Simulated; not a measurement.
# CH₇SbSi: inputs that go wrong

3 inputs were typed for CH₇SbSi. Each is run as it stands; the log then has to tell whether the result can be used.

Program: an electronic-structure code, Gaussian basis. Level of theory: the settings change from run to run. These are calculated values, not measurements.

### Step 1. The geometry

An earlier PBE0-D4 in a triple-zeta def2 set relaxation fixed the geometry. Sb takes a core potential in def2 sets; no spin-orbit term is included.

SMILES `[CH3][SbH][SiH3]`, 10 atoms, charge 0, spin multiplicity 1.

Atoms are counted from 1 here; the program's logs count them from 0.

Bond lengths: C1–Sb2 2.169 Å, C1–H4 1.088 Å, C1–H5 1.090 Å, C1–H6 1.090 Å, Sb2–Si3 2.571 Å, Sb2–H7 1.712 Å, Si3–H8 1.487 Å, Si3–H9 1.489 Å, Si3–H10 1.489 Å. Angles: Sb2–C1–H4 111.2°, Sb2–C1–H5 108.5°, Sb2–C1–H6 108.6°, H4–C1–H5 109.7°, H4–C1–H6 109.8°, H5–C1–H6 109.0°, C1–Sb2–Si3 93.8°, C1–Sb2–H7 94.3°, Si3–Sb2–H7 90.6°, Sb2–Si3–H8 110.3°, Sb2–Si3–H9 109.1°, Sb2–Si3–H10 111.8°, H8–Si3–H9 108.4°, H8–Si3–H10 109.0°, H9–Si3–H10 108.3°.

### Step 2. Try 1

File in.yaml:

```yaml
crystal:
  periodic: [false, false, false]
  atoms:
    - {symbol: C, position_ang: [-0.860281, 1.244830, -0.458491]}
    - {symbol: Sb, position_ang: [-0.744511, -0.930114, -0.905791]}
    - {symbol: Si, position_ang: [1.074468, -1.208381, 1.258296]}
    - {symbol: H, position_ang: [0.133311, 1.609871, -0.428217]}
    - {symbol: H, position_ang: [-1.652627, 1.160642, 0.192944]}
    - {symbol: H, position_ang: [-1.233936, 1.662035, -1.610059]}
    - {symbol: H, position_ang: [0.973072, -1.088065, -1.987185]}
    - {symbol: H, position_ang: [1.628046, -2.351558, 1.095539]}
    - {symbol: H, position_ang: [0.064419, -0.944293, 2.202116]}
    - {symbol: H, position_ang: [1.760058, 0.068144, 1.379153]}
basis:
  gaussian: {orbitals: def2-SVPD, nuclear_model: gaussian}
hamiltonian: {xc: {name: B97}}
scf: {lower_state_search: off}
relax: {f_tol: 0.0001, max_steps: 2}
output: {forces: true}
```

On the command line:

```sh
$ dft run in.yaml --threads 4 --pin off --events-out ev --progress --plain --max-ram 10444MiB
```

The log of the run:

```text
Functional definition: B97
  name "B97"
  cite "Becke, J. Chem. Phys. 107, 8554 (1997) doi:10.1063/1.475007"
  parameter cx = 0.1943
  parameter cx0 = 0.8094
  parameter cx1 = 0.5073
  parameter cx2 = 0.7481
  parameter css0 = 0.1737
  parameter css1 = 2.3487
  parameter css2 = -2.4868
  parameter cos0 = 0.9454
  parameter cos1 = 0.7471
  parameter cos2 = -4.5961
  exchange = spin_sum(e_x_unif_s*poly(b97_u_x, cx0, cx1, cx2)) + cx*exact_x
  correlation = spin_sum(e_c_pw_same_spin*poly(b97_u_same, css0, css1, css2))
      + integral(e_c_pw_opposite_spin*poly(b97_u_opposite, cos0, cos1, cos2))
these checks for a lower state are left out or cut short: stability, starts, cluster_reference, orbital_swaps, neighbouring_geometries, increment
1499 factors; integrals over basis functions are off by at most 3.4e-4 eV
mean field evaluation 1: about -15554.1974 eV, gradient 4.5e1 eV
mean field evaluation 2: about -15545.7028 eV, gradient 6.5e1 eV
mean field evaluation 4: about -15559.7002 eV, gradient 1.9e0 eV
mean field evaluation 8: about -15559.7225 eV, gradient 1.5e-1 eV
mean field evaluation 16: about -15559.7226 eV, gradient 2.1e-5 eV
mean field -15559.72260219 eV, -571.8092588716 hartree, gradient 4.6e-6 eV, S^2 0.000000; 0 other end points of the search recorded, 0 dependent functions left out
the calculation of the forces begins
reference -15559.72263476 eV, -571.8092600687 hartree; 25, 25 occupied and 107, 107 virtual orbitals, 1499 factors
relax step   1: F+E_penalty+E_count = -15559.72260219 eV  Δ(F+E_penalty+E_count) = +0.000e0 eV  max|allowed force component| = 7.137e0 eV/Å  Δτ_max = 0.0000 Å  (15 SCF iters, accepted)
these checks for a lower state are left out or cut short: stability, starts, cluster_reference, orbital_swaps, neighbouring_geometries, increment
1499 factors; integrals over basis functions are off by at most 5.4e-4 eV
mean field -15561.77762870 eV, -571.8847797030 hartree, gradient 2.0e-6 eV, S^2 0.000000; 0 other end points of the search recorded, 0 dependent functions left out
the calculation of the forces begins
reference -15561.77765963 eV, -571.8847808396 hartree; 25, 25 occupied and 107, 107 virtual orbitals, 1499 factors
relax step   2: F+E_penalty+E_count = -15561.77762870 eV  Δ(F+E_penalty+E_count) = -2.055e0 eV  max|allowed force component| = 3.587e0 eV/Å  Δτ_max = 0.1950 Å  (22 SCF iters, accepted)
Error: geometry relaxation did not converge after 2 steps: max|allowed force component| = 3.59e0 eV/Å (threshold 1.0e-4). Raise `relax.max_steps` over both its present limit and 2, loosen `relax.f_tol`, or start from a geometry closer to equilibrium. Where this run's directory can be resumed (`checkpoint.write`), a resume goes on for up to `relax.max_steps` more
```

It took 6 s on 4 threads of Arm Neoverse V2, shared host.

What is wrong: It stopped unconverged. The relaxation is allowed too few steps for its threshold. The start was also shaken off the relaxed geometry, so there is far to go. Its coordinates are also moved off the relaxed structure. Cure: raise relax.max_steps.

### Step 3. Try 2

File in.yaml:

```yaml
crystal:
  periodic: [false, false, false]
  atoms:
    - {symbol: C, position_ang: [-0.973403, 1.240859, -0.736081]}
    - {symbol: Sb, position_ang: [-0.667203, -0.893588, -0.971156]}
    - {symbol: Si, position_ang: [0.816725, -1.083587, 1.119352]}
    - {symbol: H, position_ang: [-0.036479, 1.751024, -0.521531]}
    - {symbol: H, position_ang: [-1.675717, 1.401781, 0.081707]}
    - {symbol: H, position_ang: [-1.405132, 1.633057, -1.656398]}
    - {symbol: H, position_ang: [0.718025, -0.717347, -1.961558]}
    - {symbol: H, position_ang: [1.537969, -2.384488, 1.122521]}
    - {symbol: H, position_ang: [-0.042658, -1.020660, 2.333198]}
    - {symbol: H, position_ang: [1.810973, 0.021750, 1.192945]}
basis:
  gaussian: {orbitals: def2-TZVPP}
hamiltonian: {xc: {name: M06-2X}, dispersion: d3bjatm}
output: {forces: true}
```

Same command.

The log of the run:

```text
Error: YAML parse error: error: line 16 column 19: hamiltonian.xc: no functional is named "M06-2X"; the names, which are not case-sensitive, are SVWN5, SPW92, PBE, PBE0, PBEsol, revPBE, revPBE0, RPBE, rPW86-PBE, HSE06, wPBEh, LC-wPBE, HISS, HF, BLYP, B3LYP, B3LYP5, BHLYP, CAM-B3LYP, r2SCAN, r2SCANh, r2SCAN0, r2SCAN50, B97, wB97, wB97X, wB97X-V, B97M-V, wB97M-V, B2PLYP, B2GP-PLYP, PBE0-DH, PBE-QIDH
  --> <input>:16:19
   |
14 | basis:
15 |   gaussian: {orbitals: def2-TZVPP}
16 | hamiltonian: {xc: {name: M06-2X}, dispersion: d3bjatm}
   |                   ^ hamiltonian.xc: no functional is named "M06-2X"; the names, which are not case-sensitive, are SVWN5, SPW92, PBE, PBE0, PBEsol, revPBE, revPBE0, RPBE, rPW86-PBE, HSE06, wPBEh, LC-wPBE, HISS, HF, BLYP, B3LYP, B3LYP5, BHLYP, CAM-B3LYP, r2SCAN, r2SCANh, r2SCAN0, r2SCAN50, B97, wB97, wB97X, wB97X-V, B97M-V, wB97M-V, B2PLYP, B2GP-PLYP, PBE0-DH, PBE-QIDH
17 | output: {forces: true}
   |
```

Run time: 0.05 s. Hardware: 4 threads of Arm Neoverse V2, shared host.

What is wrong: Refused before any calculation. The method's name isn't one that the program takes here. Cure: name a functional that the program knows.

### Step 4. Try 3

File in.yaml:

```yaml
crystal:
  periodic: [false, false, false]
  atoms:
    - {symbol: C, position_ang: [-0.973403, 1.240859, -0.736081]}
    - {symbol: Sb, position_ang: [-0.667203, -0.893588, -0.971156]}
    - {symbol: Si, position_ang: [0.816725, -1.083587, 1.119352]}
    - {symbol: H, position_ang: [-0.036479, 1.751024, -0.521531]}
    - {symbol: H, position_ang: [-1.675717, 1.401781, 0.081707]}
    - {symbol: H, position_ang: [-1.405132, 1.633057, -1.656398]}
    - {symbol: H, position_ang: [0.718025, -0.717347, -1.961558]}
    - {symbol: H, position_ang: [1.537969, -2.384488, 1.122521]}
    - {symbol: H, position_ang: [-0.042658, -1.020660, 2.333198]}
    - {symbol: H, position_ang: [1.810973, 0.021750, 1.192945]}
basis:
  gaussian: {orbitals: def2-TZVPP}
hamiltonian: {xc: {name: HF}}
correlation: {method: mp2, frozen_orbitals: {C: 0}}
output: {forces: true}
```

The command is unchanged.

The log of the run:

```text
Functional definition: HF
  name "HF"
  cite "Fock, Z. Phys. 61, 126 (1930) doi:10.1007/BF01340294"
  parent pbe
  exchange = exact_x
  correlation = 0
Error: "frozen_orbitals" has no count for Sb
```

Wall time 0.05 s (4 threads of Arm Neoverse V2, shared host).

**Diagnosis.** Refused before any calculation. Frozen orbitals are typed for one element alone, and the program wants a count for each. Fix: leave frozen_orbitals out, or give every element a count that its core really has.

### Step 5. How the tries ended

| try | level | ended | cause | time |
| --- | --- | --- | --- | --- |
| 1 | B97/def2-SVPD | not converged | the relaxation is allowed too few steps for its threshold | 6 s |
| 2 | M06-2X/def2-TZVPP | refused | the method's name isn't one that the program takes here | 0.05 s |
| 3 | MP2/def2-TZVPP | refused | frozen orbitals are typed for one element alone, and the program wants a count for each | 0.05 s |

In words: 1 not converged, 2 refused. A refusal costs next to no computing time.
